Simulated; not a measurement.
# ClF: one candidate structure, part 3 of 4

Where does ClF go from the start given, structure listed in a database for this formula (P2_1/c, No. 14)?

DFT PBE, scalar-relativistic, plane waves, PAW. Earlier steps stand in the parts before.

## 4. Relaxing cell and atoms

Contents of input.yaml:

```yaml
crystal:
  lattice:
    - [6.8921903605, 0.0, 0.0]
    - [0.0, 3.7537603013, 0.0]
    - [-2.0295737862, 0.0, 7.1936421071]
  atoms:
    - { symbol: Cl, position: [0.1464227374, 0.5239323183, 0.2903178917] }
    - { symbol: Cl, position: [0.8535772626, 0.0239323183, 0.2096821083] }
    - { symbol: Cl, position: [0.8535772626, 0.4760676817, 0.7096821083] }
    - { symbol: Cl, position: [0.1464227374, 0.9760676817, 0.7903178917] }
    - { symbol: F, position: [0.3509219315, 0.7909230758, 0.3464382246] }
    - { symbol: F, position: [0.6490780685, 0.2909230758, 0.1535617754] }
    - { symbol: F, position: [0.6490780685, 0.2090769242, 0.6535617754] }
    - { symbol: F, position: [0.3509219315, 0.7090769242, 0.8464382246] }
basis:
  ecutwfc: 420
kpoints:
  mp_grid: { grid: [4, 8, 4] }
hamiltonian:
  xc: pbe
scf:
  occupations: { method: gaussian, width: 0.02 }
output:
  forces: true
  stress: true
  eigenvalues: true
relax:
  adjacent_minimum: "off"
  f_tol: 0.01
  max_steps: 80
  cell: { stress_tol: 0.05 }
```

On the command line:

```bash
dft run input.yaml --threads 1 --pin off --max-ram 2560MiB --backend cpu --events-out ev --progress --plain --runs-dir out
```

Log:

```text
Warning: RAYON_NUM_THREADS=1 ignored (pool sized by the plan → 1); use --threads N
[... 9 set-up lines as earlier in the session ...]
Crystal: 8 atoms, lattice volume = 186.111 Å³
Basis set: ecut = 420 eV, 3637 PW (Γ), exchange–correlation on 96×54×100 points (8 copies of the dense FFT grid, shifted against one another)
Bands: 36, of which v1, the nominal top of the filled ones, is band 28 counted from 1 (27 counted from 0)
[... 1 set-up line as earlier in the session ...]
Space group: P21/c (ITA 14), of the structure as read, at distance tolerance 5.7e-5 Å
k-points: 50 of 128
[... 8 set-up lines as earlier in the session ...]
SCF iter   1: F=—  HF=-7543.248387 eV  |F-HF|=—  |Δ(HF+E_count)|=         —  Δρ=3.79e-3  dr2=1.92e-2  ethr=1.77e-3  ⟨swp⟩=7.3  Hψ=8281  notcnv=0
preconditioner: auto → Resta (q_TF=auto, 2.233 Å⁻¹)  ε∞=3.2  [insulator: Δε(μ)=2.158 eV  Ē_g=13.638 eV  σ=0.020 eV  W_gap=1.00  n_scr=38 (ndim 8)  ℏωp=20.4 eV  f_vac=0.258  D(μ)=0.00/eV (n_scr^D=0)  ε∞_Penn≈3.2]
SCF iter   2: F=—  HF=-7543.246872 eV  |F-HF|=—  |Δ(HF+E_count)|=   1.51e-3  Δρ=1.83e-3  dr2=3.18e-3  ethr=3.43e-5  ⟨swp⟩=2.1  Hψ=3762  notcnv=0  defer=200
SCF iter   3: F=—  HF=-7543.247221 eV  |F-HF|=—  |Δ(HF+E_count)|=   3.49e-4  Δρ=9.13e-4  dr2=1.23e-3  ethr=5.67e-6  ⟨swp⟩=2.0  Hψ=3093  notcnv=0  defer=200
SCF iter   4: F=—  HF=-7543.247070 eV  |F-HF|=—  |Δ(HF+E_count)|=   1.51e-4  Δρ=2.45e-4  dr2=8.80e-5  ethr=2.19e-6  ⟨swp⟩=2.5  Hψ=2737  notcnv=0  defer=200
SCF iter   5: F=—  HF=-7543.247025 eV  |F-HF|=—  |Δ(HF+E_count)|=   4.52e-5  Δρ=5.26e-5  dr2=6.62e-6  ethr=1.57e-7  ⟨swp⟩=2.6  Hψ=2857  notcnv=0  defer=200
SCF iter   6: F=—  HF=-7543.247028 eV  |F-HF|=—  |Δ(HF+E_count)|=   2.85e-6  Δρ=1.29e-5  dr2=4.71e-7  ethr=1.18e-8  ⟨swp⟩=2.7  Hψ=2866  notcnv=0  defer=200
SCF iter   7: F=-7543.247028 eV  HF=-7543.247028 eV  |F-HF|=2.13e-8  |Δ(HF+E_count)|=   2.63e-7  Δρ=3.05e-6  dr2=1.77e-8  ethr=1.79e-10  ⟨swp⟩=9.2  Hψ=7626  notcnv=0
SCF 1 converged in 7 iterations: F = -7543.247028 eV  dr2 = 1.77e-8
relax step   1: F+E_penalty+E_count = -7543.24702821 eV  Δ(F+E_penalty+E_count) = +0.000e0 eV  max|allowed force component| = 2.352e-2 eV/Å  Δτ_max = 0.0000 Å  P = +0.130 GPa  Ω = 186.111 Å³  (7 SCF iters, dr2 threshold 1.00e-7 eV, accepted)
Crystal: 8 atoms, lattice volume = 188.165 Å³
Basis set: ecut = 420 eV, 3655 PW (Γ), exchange–correlation on 96×54×100 points (8 copies of the dense FFT grid, shifted against one another)
[... 2 set-up lines as earlier in the session ...]
iter 1 solved again at ethr=1.28e-5 eV; its pass at ethr=3.10e-3 eV (dr2=7.15e-3 eV) is discarded
SCF iter   1: F=—  HF=-7543.245313 eV  |F-HF|=—  |Δ(HF+E_count)|=         —  Δρ=4.01e-3  dr2=7.23e-3  ethr=1.28e-5  ⟨swp⟩=2.0  Hψ=8641  notcnv=0
preconditioner: auto → Resta (q_TF=auto, 2.229 Å⁻¹)  ε∞=3.2  [insulator: Δε(μ)=2.196 eV  Ē_g=13.608 eV  σ=0.020 eV  W_gap=1.00  n_scr=38 (ndim 8)  ℏωp=20.3 eV  f_vac=0.262  D(μ)=0.00/eV (n_scr^D=0)  ε∞_Penn≈3.2]
SCF iter   2: F=—  HF=-7543.244553 eV  |F-HF|=—  |Δ(HF+E_count)|=   7.61e-4  Δρ=1.99e-3  dr2=1.78e-3  ethr=1.28e-5  ⟨swp⟩=1.0  Hψ=1800  notcnv=0
SCF iter   3: F=—  HF=-7543.244445 eV  |F-HF|=—  |Δ(HF+E_count)|=   1.07e-4  Δρ=3.01e-4  dr2=1.29e-4  ethr=3.18e-6  ⟨swp⟩=2.0  Hψ=3177  notcnv=0
SCF iter   4: F=—  HF=-7543.244432 eV  |F-HF|=—  |Δ(HF+E_count)|=   1.37e-5  Δρ=1.40e-4  dr2=2.64e-5  ethr=2.30e-7  ⟨swp⟩=2.0  Hψ=2796  notcnv=0
SCF iter   5: F=—  HF=-7543.244317 eV  |F-HF|=—  |Δ(HF+E_count)|=   1.15e-4  Δρ=3.48e-5  dr2=2.05e-6  ethr=4.72e-8  ⟨swp⟩=2.0  Hψ=2850  notcnv=0
SCF iter   6: F=—  HF=-7543.244318 eV  |F-HF|=—  |Δ(HF+E_count)|=   5.36e-7  Δρ=7.81e-6  dr2=1.35e-7  ethr=3.66e-9  ⟨swp⟩=2.0  Hψ=2983  notcnv=0
SCF iter   7: F=-7543.244318 eV  HF=-7543.244318 eV  |F-HF|=2.75e-9  |Δ(HF+E_count)|=   6.42e-8  Δρ=1.16e-6  dr2=4.45e-9  ethr=2.17e-10  ⟨swp⟩=4.6  Hψ=6159  notcnv=0
SCF 2 converged in 7 iterations: F = -7543.244318 eV  dr2 = 4.45e-9
relax step   2: F+E_penalty+E_count = -7543.24431779 eV  Δ(F+E_penalty+E_count) = +2.710e-3 eV  max|allowed force component| = 2.638e-2 eV/Å  Δτ_max = 0.0151 Å  P = +0.034 GPa  Ω = 188.165 Å³  energy of the carried Pulay correction = -3.675e-3 eV  (7 SCF iters, dr2 threshold 1.22e-7 eV, accepted)
Crystal: 8 atoms, lattice volume = 190.989 Å³
Basis set: ecut = 420 eV, 3715 PW (Γ), exchange–correlation on 96×54×100 points (8 copies of the dense FFT grid, shifted against one another)
iter 1 solved again at ethr=6.77e-5 eV; its pass at ethr=3.10e-3 eV (dr2=3.79e-2 eV) is discarded
SCF iter   1: F=—  HF=-7543.238596 eV  |F-HF|=—  |Δ(HF+E_count)|=         —  Δρ=1.15e-2  dr2=3.79e-2  ethr=6.77e-5  ⟨swp⟩=1.1  Hψ=8795  notcnv=0
preconditioner: auto → Resta (q_TF=auto, 2.224 Å⁻¹)  ε∞=3.2  [insulator: Δε(μ)=2.195 eV  Ē_g=13.583 eV  σ=0.020 eV  W_gap=1.00  n_scr=38 (ndim 8)  ℏωp=20.1 eV  f_vac=0.275  D(μ)=0.00/eV (n_scr^D=0)  ε∞_Penn≈3.2]
SCF iter   2: F=—  HF=-7543.238601 eV  |F-HF|=—  |Δ(HF+E_count)|=   4.30e-6  Δρ=5.52e-3  dr2=7.88e-3  ethr=6.76e-5  ⟨swp⟩=2.0  Hψ=2148  notcnv=0
SCF iter   3: F=—  HF=-7543.240678 eV  |F-HF|=—  |Δ(HF+E_count)|=   2.08e-3  Δρ=1.36e-3  dr2=2.34e-3  ethr=1.41e-5  ⟨swp⟩=2.0  Hψ=3146  notcnv=0
SCF iter   4: F=—  HF=-7543.240270 eV  |F-HF|=—  |Δ(HF+E_count)|=   4.08e-4  Δρ=3.78e-4  dr2=1.02e-4  ethr=4.19e-6  ⟨swp⟩=2.7  Hψ=3137  notcnv=0
SCF iter   5: F=—  HF=-7543.240276 eV  |F-HF|=—  |Δ(HF+E_count)|=   5.33e-6  Δρ=4.69e-5  dr2=4.56e-6  ethr=1.82e-7  ⟨swp⟩=2.2  Hψ=3194  notcnv=0
SCF iter   6: F=—  HF=-7543.240391 eV  |F-HF|=—  |Δ(HF+E_count)|=   1.15e-4  Δρ=1.12e-5  dr2=2.19e-7  ethr=8.14e-9  ⟨swp⟩=2.0  Hψ=2608  notcnv=0
SCF iter   7: F=-7543.240391 eV  HF=-7543.240391 eV  |F-HF|=7.58e-9  |Δ(HF+E_count)|=   1.00e-7  Δρ=2.53e-6  dr2=1.01e-8  ethr=7.77e-11  ⟨swp⟩=6.0  Hψ=7039  notcnv=0
SCF 3 converged in 7 iterations: F = -7543.240391 eV  dr2 = 1.01e-8
relax step   3: F+E_penalty+E_count = -7543.24039124 eV  Δ(F+E_penalty+E_count) = +3.927e-3 eV  max|allowed force component| = 2.906e-2 eV/Å  Δτ_max = 0.0435 Å  P = -0.107 GPa  Ω = 190.989 Å³  energy of the carried Pulay correction = -8.664e-3 eV  (7 SCF iters, dr2 threshold 4.35e-8 eV, accepted)
[... from here on, the SCF cycles and remarks between the steps are left out ...]
relax step   4: F+E_penalty+E_count = -7543.23969766 eV  Δ(F+E_penalty+E_count) = +6.936e-4 eV  max|allowed force component| = 3.632e-2 eV/Å  Δτ_max = 0.0398 Å  P = -0.100 GPa  Ω = 190.583 Å³  energy of the carried Pulay correction = -7.952e-3 eV  (7 SCF iters, dr2 threshold 5.28e-8 eV, rejected (line search))
relax step   5: F+E_penalty+E_count = -7543.24466872 eV  Δ(F+E_penalty+E_count) = -4.277e-3 eV  max|allowed force component| = 4.291e-3 eV/Å  Δτ_max = 0.0092 Å  P = +0.017 GPa  Ω = 189.175 Å³  energy of the carried Pulay correction = -5.469e-3 eV  (9 SCF iters, accepted)
relax step   6: F+E_penalty+E_count = -7543.25258821 eV  Δ(F+E_penalty+E_count) = -7.919e-3 eV  max|allowed force component| = 4.105e-3 eV/Å  Δτ_max = 0.0000 Å  P = +0.094 GPa  Ω = 189.175 Å³  stress off target by 2.08e-1 GPa  SCF on the basis re-selected at this cell (its energy is not comparable with the rows above)  (6 SCF iters)
relax step   7: F+E_penalty+E_count = -7543.24905143 eV  Δ(F+E_penalty+E_count) = +3.537e-3 eV  max|allowed force component| = 1.256e-2 eV/Å  Δτ_max = 0.0087 Å  P = -0.002 GPa  Ω = 191.934 Å³  energy of the carried Pulay correction = -5.557e-3 eV  (6 SCF iters, dr2 threshold 1.09e-7 eV, accepted)
relax step   8: F+E_penalty+E_count = -7543.24509017 eV  Δ(F+E_penalty+E_count) = +3.961e-3 eV  max|allowed force component| = 2.235e-2 eV/Å  Δτ_max = 0.0060 Å  P = -0.069 GPa  Ω = 193.929 Å³  energy of the carried Pulay correction = -9.967e-3 eV  (7 SCF iters, dr2 threshold 2.54e-8 eV, accepted)
relax step   9: F+E_penalty+E_count = -7543.24512689 eV  Δ(F+E_penalty+E_count) = -3.672e-5 eV  max|allowed force component| = 2.772e-2 eV/Å  Δτ_max = 0.0187 Å  P = +0.068 GPa  Ω = 193.767 Å³  energy of the carried Pulay correction = -1.000e-2 eV  (6 SCF iters, dr2 threshold 5.73e-8 eV, accepted)
relax step  10: F+E_penalty+E_count = -7543.24581779 eV  Δ(F+E_penalty+E_count) = -6.909e-4 eV  max|allowed force component| = 1.854e-3 eV/Å  Δτ_max = 0.0058 Å  P = -0.008 GPa  Ω = 193.523 Å³  energy of the carried Pulay correction = -9.466e-3 eV  (6 SCF iters, dr2 threshold 5.94e-8 eV, accepted)
relax step  11: F+E_penalty+E_count = -7543.25690443 eV  Δ(F+E_penalty+E_count) = -1.109e-2 eV  max|allowed force component| = 1.965e-3 eV/Å  Δτ_max = 0.0000 Å  P = +0.043 GPa  Ω = 193.523 Å³  stress off target by 1.39e-1 GPa  SCF on the basis re-selected at this cell (its energy is not comparable with the rows above)  (6 SCF iters)
relax step  12: F+E_penalty+E_count = -7543.25324033 eV  Δ(F+E_penalty+E_count) = +3.664e-3 eV  max|allowed force component| = 3.634e-3 eV/Å  Δτ_max = 0.0034 Å  P = +0.010 GPa  Ω = 195.894 Å³  energy of the carried Pulay correction = -4.991e-3 eV  (6 SCF iters, dr2 threshold 4.82e-8 eV, accepted)
relax step  13: F+E_penalty+E_count = -7543.25072329 eV  Δ(F+E_penalty+E_count) = +2.517e-3 eV  max|allowed force component| = 2.475e-2 eV/Å  Δτ_max = 0.0111 Å  P = -0.011 GPa  Ω = 196.872 Å³  energy of the carried Pulay correction = -7.233e-3 eV  (8 SCF iters, rejected (line search))
relax step  14: F+E_penalty+E_count = -7543.25235819 eV  Δ(F+E_penalty+E_count) = +8.821e-4 eV  max|allowed force component| = 3.384e-3 eV/Å  Δτ_max = 0.0014 Å  P = +0.005 GPa  Ω = 196.303 Å³  energy of the carried Pulay correction = -5.963e-3 eV  (8 SCF iters, accepted)
relax step  15: F+E_penalty+E_count = -7543.25172752 eV  Δ(F+E_penalty+E_count) = +6.307e-4 eV  max|allowed force component| = 7.381e-3 eV/Å  Δτ_max = 0.0056 Å  P = -0.005 GPa  Ω = 196.514 Å³  energy of the carried Pulay correction = -6.572e-3 eV  (8 SCF iters, accepted)
relax step  16: F+E_penalty+E_count = -7543.25936729 eV  Δ(F+E_penalty+E_count) = -7.640e-3 eV  max|allowed force component| = 7.478e-3 eV/Å  Δτ_max = 0.0000 Å  P = +0.024 GPa  Ω = 196.514 Å³  stress off target by 9.58e-2 GPa  SCF on the basis re-selected at this cell (its energy is not comparable with the rows above)  (6 SCF iters)
relax step  17: F+E_penalty+E_count = -7543.25750968 eV  Δ(F+E_penalty+E_count) = +1.858e-3 eV  max|allowed force component| = 4.213e-4 eV/Å  Δτ_max = 0.0074 Å  P = +0.008 GPa  Ω = 197.685 Å³  energy of the carried Pulay correction = -2.627e-3 eV  (7 SCF iters, dr2 threshold 2.30e-8 eV, accepted)
relax step  18: F+E_penalty+E_count = -7543.25611492 eV  Δ(F+E_penalty+E_count) = +1.395e-3 eV  max|allowed force component| = 7.366e-4 eV/Å  Δτ_max = 0.0056 Å  P = -0.005 GPa  Ω = 198.309 Å³  energy of the carried Pulay correction = -4.143e-3 eV  (8 SCF iters, accepted)
relax step  19: F+E_penalty+E_count = -7543.26086684 eV  Δ(F+E_penalty+E_count) = -4.752e-3 eV  max|allowed force component| = 7.178e-4 eV/Å  Δτ_max = 0.0000 Å  P = +0.015 GPa  Ω = 198.309 Å³  stress off target by 7.27e-2 GPa  SCF on the basis re-selected at this cell (its energy is not comparable with the rows above)  (6 SCF iters)
relax step  20: F+E_penalty+E_count = -7543.25883030 eV  Δ(F+E_penalty+E_count) = +2.037e-3 eV  max|allowed force component| = 8.980e-4 eV/Å  Δτ_max = 0.0108 Å  P = -0.001 GPa  Ω = 199.382 Å³  energy of the carried Pulay correction = -2.577e-3 eV  (7 SCF iters, dr2 threshold 1.32e-8 eV, accepted)
relax step  21: F+E_penalty+E_count = -7543.26170703 eV  Δ(F+E_penalty+E_count) = -2.877e-3 eV  max|allowed force component| = 7.194e-4 eV/Å  Δτ_max = 0.0000 Å  P = +0.011 GPa  Ω = 199.382 Å³  stress off target by 5.89e-2 GPa  SCF on the basis re-selected at this cell (its energy is not comparable with the rows above)  (5 SCF iters)
relax step  22: F+E_penalty+E_count = -7543.25974598 eV  Δ(F+E_penalty+E_count) = +1.961e-3 eV  max|allowed force component| = 3.661e-3 eV/Å  Δτ_max = 0.0090 Å  P = -0.002 GPa  Ω = 200.339 Å³  energy of the carried Pulay correction = -2.339e-3 eV  (7 SCF iters, dr2 threshold 8.66e-9 eV, accepted)
Basis set: ecut = 420 eV, 3885 PW (Γ), exchange–correlation on 96×50×120 points (8 copies of the dense FFT grid, shifted against one another)
iter 1 solved again at ethr=1.19e-7 eV; its pass at ethr=3.10e-3 eV (dr2=6.65e-5 eV) is discarded
SCF iter   1: F=—  HF=-7543.262265 eV  |F-HF|=—  |Δ(HF+E_count)|=         —  Δρ=8.87e-5  dr2=1.56e-6  ethr=1.19e-7  ⟨swp⟩=3.0  Hψ=13698  notcnv=0
preconditioner: auto → Resta (q_TF=auto, 2.206 Å⁻¹)  ε∞=3.1  [insulator: Δε(μ)=2.255 eV  Ē_g=13.485 eV  σ=0.020 eV  W_gap=1.00  n_scr=38 (ndim 8)  ℏωp=19.6 eV  f_vac=0.307  D(μ)=0.00/eV (n_scr^D=0)  ε∞_Penn≈3.1]
SCF iter   2: F=—  HF=-7543.262330 eV  |F-HF|=—  |Δ(HF+E_count)|=   6.44e-5  Δρ=4.26e-5  dr2=5.90e-7  ethr=2.79e-9  ⟨swp⟩=2.0  Hψ=3200  notcnv=0
SCF iter   3: F=—  HF=-7543.262408 eV  |F-HF|=—  |Δ(HF+E_count)|=   7.77e-5  Δρ=2.00e-5  dr2=1.22e-7  ethr=1.05e-9  ⟨swp⟩=2.0  Hψ=2692  notcnv=0
SCF iter   4: F=—  HF=-7543.262423 eV  |F-HF|=—  |Δ(HF+E_count)|=   1.58e-5  Δρ=1.02e-6  dr2=7.36e-10  ethr=2.18e-10  ⟨swp⟩=2.0  Hψ=3200  notcnv=0
SCF iter   5: F=-7543.262423 eV  HF=-7543.262423 eV  |F-HF|=2.07e-10  |Δ(HF+E_count)|=   1.13e-8  Δρ=1.96e-7  dr2=3.88e-11  ethr=1.00e-12  ⟨swp⟩=4.2  Hψ=6136  notcnv=0
SCF 23 converged in 5 iterations: F = -7543.262423 eV  dr2 = 3.88e-11
relax step  23: F+E_penalty+E_count = -7543.26242340 eV  Δ(F+E_penalty+E_count) = -2.677e-3 eV  max|allowed force component| = 3.609e-3 eV/Å  Δτ_max = 0.0000 Å  P = +0.010 GPa  Ω = 200.339 Å³  stress off target by 4.89e-2 GPa  SCF on the basis re-selected at this cell (its energy is not comparable with the rows above)  (5 SCF iters)
basis re-selected at this cell: Δ(F+E_penalty+E_count) = -2.677e-3 eV, ΔP = +0.012 GPa vs the last step (what re-selecting the basis moved, of the pressure what is left beyond the Pulay correction that the steps carried, after the strain that the cell walked since its last selection, with what the two solves' SCF thresholds leave and, on support functions, any second-order correction that the steps lacked; it is no measure of the basis error at this ecutwfc). The dense FFT grid was sized anew with the basis: this SCF ran on 48×25×60 points, the steps before it on 48×25×54, so part of this shift can come from that change (see relax.cell in the input reference). This SCF's stress stands 4.89e-2 GPa from its target on what of the cell is left free (relax.cell.stress_tol is 5.00e-2 GPa) and its largest allowed force component is 3.61e-3 eV/Å (relax.f_tol is 1.00e-2 eV/Å): within both
SCF converged after 5 iterations
Free energy (F): -7543.262423 eV
Harris-Foulkes:  -7543.262423 eV  (|F-HF|=2.07e-10)
Internal energy: -7543.262423 eV  (E = F + TS)
E sigma→0 (E₀):  -7543.262423 eV
Fermi energy:    -0.281423 eV
--- Per-component energies (eV) ---
  E_band       = -494.889001
  E_kinetic    = 1451.844279
  E_local      = -4497.797296  (includes V_loc(G=0)·N_el)
  E_nonlocal   = 408.111839
  E_hartree    = 1636.715673
  E_xc         = -738.763344
  E_vxc        = -885.226001  (∫ρ·V_xc dr)
  E_paw        = -3433.469772  (= ΣΔE_a)
  E_vpaw       = -245.261686  (= ΣTr[D̂ρ^β])
  E_aug_tail   = 0.008467  (compensation charges beyond the density's cutoff)
  E_ewald      = -2369.912270
  E_smearing   = -0.000000  (= −TS)
  E_closure    = 0.000000  (closes the sum)
  Σ components = -7543.262423   (vs F -7543.262423, Δ=0.00e0)
--- Forces (eV/Å), atoms counted from 1 ---
  atom   1  Cl    -0.00001294     0.00208595    -0.00360897
  atom   2  Cl     0.00001294     0.00208595     0.00360897
  atom   3  Cl     0.00001294    -0.00208595     0.00360897
  atom   4  Cl    -0.00001294    -0.00208595    -0.00360897
  atom   5  F     -0.00028718    -0.00212084     0.00129153
  atom   6  F      0.00028718    -0.00212084    -0.00129153
  atom   7  F      0.00028718     0.00212084    -0.00129153
  atom   8  F     -0.00028718     0.00212084     0.00129153
  max |Σ_I F_I| component: 8.67e-19 eV/Å
--- Stress (GPa, compression-positive) ---
       -0.019855      -0.000000      -0.012266
       -0.000000       0.003728      -0.000000
       -0.012266      -0.000000       0.046664
  P = ⅓ Tr σ = 0.0102 GPa (0.102 kbar)
--- Band table (eV; the first three rows and the last of 50) ---
  k-point 0: bands = ["-24.4810", "-24.4432", "-24.4292", "-24.4024", "-16.0511", "-16.0031", "-14.6155", "-14.6150", "-7.7677", "-7.6511", "-6.9052", "-6.7801", "-5.5744", "-5.2497", "-5.1690", "-5.0913", "-4.9311", "-4.9245", "-4.8595", "-4.7909", "-2.8211", "-2.7578", "-2.6792", "-2.2754", "-2.1625", "-2.1300", "-1.5189", "-1.4407", "1.1406", "1.2595", "1.4615", "1.6859", "5.4744", "7.9452", "8.4324", "8.4551"]
  k-point 1: bands = ["-24.4773", "-24.4533", "-24.4207", "-24.4045", "-16.0441", "-16.0102", "-14.6154", "-14.6151", "-7.7527", "-7.6708", "-6.8846", "-6.7966", "-5.5207", "-5.2407", "-5.2246", "-5.1077", "-4.9235", "-4.9226", "-4.8528", "-4.8023", "-2.8118", "-2.7658", "-2.6289", "-2.3445", "-2.1545", "-2.1327", "-1.5097", "-1.4543", "1.1504", "1.2252", "1.5151", "1.6642", "5.7771", "7.6330", "8.0272", "8.5102"]
  k-point 2: bands = ["-24.4671", "-24.4671", "-24.4108", "-24.4108", "-16.0272", "-16.0272", "-14.6153", "-14.6153", "-7.7141", "-7.7141", "-6.8386", "-6.8386", "-5.3865", "-5.3865", "-5.1642", "-5.1642", "-4.9193", "-4.9193", "-4.8291", "-4.8291", "-2.7888", "-2.7888", "-2.4947", "-2.4947", "-2.1415", "-2.1415", "-1.4842", "-1.4842", "1.1791", "1.1791", "1.6021", "1.6021", "6.5869", "6.5869", "8.2435", "8.2435"]
  k-point 49: bands = ["-24.4059", "-24.4059", "-24.3966", "-24.3966", "-15.3663", "-15.3663", "-15.3421", "-15.3421", "-7.5929", "-7.5929", "-7.5017", "-7.5017", "-5.5702", "-5.5702", "-5.4681", "-5.4681", "-5.0916", "-5.0916", "-5.0810", "-5.0810", "-2.1929", "-2.1929", "-2.1401", "-2.1401", "-2.0282", "-2.0282", "-2.0192", "-2.0192", "1.7863", "1.7863", "1.8600", "1.8600", "7.7273", "7.7273", "7.8961", "7.8961"]
--- Relaxed structure (17 steps of the walk, 15 accepted, 6 SCFs on fresh bases) ---
  F+E_penalty+E_count = -7543.26242340 eV   max|allowed force component| = 3.609e-3 eV/Å   (the final SCF, on the basis selected at the relaxed cell)
  cell:  # Å, volume = 200.3388 Å³
    - [6.914369369970356, 7.607797541155893e-18, -0.15084850952234966]
    - [4.1435083618681344e-18, 3.716438895870968, 8.287016723736203e-18]
    - [-2.193551283483777, 1.3640795464278713e-17, 7.844099858616608]
  atoms:
    - { symbol: Cl, position: [0.1468993719750314, 0.5257249238140954, 0.2904731594455627] }
    - { symbol: Cl, position: [0.8531006280249688, 0.025724923814095416, 0.20952684055443743] }
    - { symbol: Cl, position: [0.8531006280249689, 0.4742750761859046, 0.7095268405544378] }
    - { symbol: Cl, position: [0.14689937197503128, 0.9742750761859045, 0.7904731594455626] }
    - { symbol: F, position: [0.3541770647935423, 0.7906791385138355, 0.34755747967635814] }
    - { symbol: F, position: [0.6458229352064576, 0.2906791385138356, 0.15244252032364208] }
    - { symbol: F, position: [0.6458229352064577, 0.20932086148616427, 0.6524425203236422] }
    - { symbol: F, position: [0.3541770647935423, 0.7093208614861644, 0.8475574796763581] }
```

It took 3.5 min on 1 thread of Intel Xeon 6975P-C (Granite Rapids), shared host; peak memory 0.63 GiB.

Step by step:

| step | energy from step 1 (eV/cell) | largest force component (eV/Å) | pressure (GPa) | volume (Å³) |
| --- | --- | --- | --- | --- |
| 1 | 0.0000 | 0.0235 | 0.13 | 186.11 |
| 2 | 0.0027 | 0.0264 | 0.03 | 188.16 |
| 3 | 0.0066 | 0.0291 | -0.11 | 190.99 |
| 4 | 0.0073 | 0.0363 | -0.10 | 190.58 |
| 5 | 0.0024 | 0.0043 | 0.02 | 189.18 |
| 6 | -0.0056 | 0.0041 | 0.09 | 189.18 |
| 7 | -0.0020 | 0.0126 | 0.00 | 191.93 |
| 8 | 0.0019 | 0.0224 | -0.07 | 193.93 |
| 9 | 0.0019 | 0.0277 | 0.07 | 193.77 |
| 10 | 0.0012 | 0.0019 | -0.01 | 193.52 |
| 11 | -0.0099 | 0.0020 | 0.04 | 193.52 |
| 12 | -0.0062 | 0.0036 | 0.01 | 195.89 |
| 13 | -0.0037 | 0.0248 | -0.01 | 196.87 |
| 14 | -0.0053 | 0.0034 | 0.00 | 196.30 |
| 15 | -0.0047 | 0.0074 | -0.01 | 196.51 |
| 16 | -0.0123 | 0.0075 | 0.02 | 196.51 |
| 17 | -0.0105 | 0.0004 | 0.01 | 197.69 |
| 18 | -0.0091 | 0.0007 | -0.01 | 198.31 |
| 19 | -0.0138 | 0.0007 | 0.02 | 198.31 |
| 20 | -0.0118 | 0.0009 | 0.00 | 199.38 |
| 21 | -0.0147 | 0.0007 | 0.01 | 199.38 |
| 22 | -0.0127 | 0.0037 | 0.00 | 200.34 |
| 23 | -0.0154 | 0.0036 | 0.01 | 200.34 |

Step 1 is the start. Steps 6, 11, 16, 19, 21, 23 each repeat the geometry before them on a plane-wave basis chosen anew, so the energy can jump there without any move. Steps 4, 13 were tried and not accepted. The walk judges its steps with a correction for the finite basis (Pulay term) that this column leaves out, so accepted steps can climb here and lower ones be refused.

|  | before | after | change |
| --- | --- | --- | --- |
| a (Å) | 6.892 | 6.916 | +0.3 % |
| b (Å) | 3.754 | 3.716 | -1.0 % |
| c (Å) | 7.474 | 8.145 | +9.0 % |
| β (°) | 105.76 | 106.87 | +1.1 % |
| volume (Å³/atom) | 23.26 | 25.04 | +7.6 % |
| shortest distance (Å) | 1.687 | 1.689 | +0.1 % |
| space group (0.01 Å) | P2_1/c | P2_1/c | same |

The run keeps the 4 symmetry operations of the start, so it could not have lowered the symmetry.

(Part 3 of 4 ends here.)
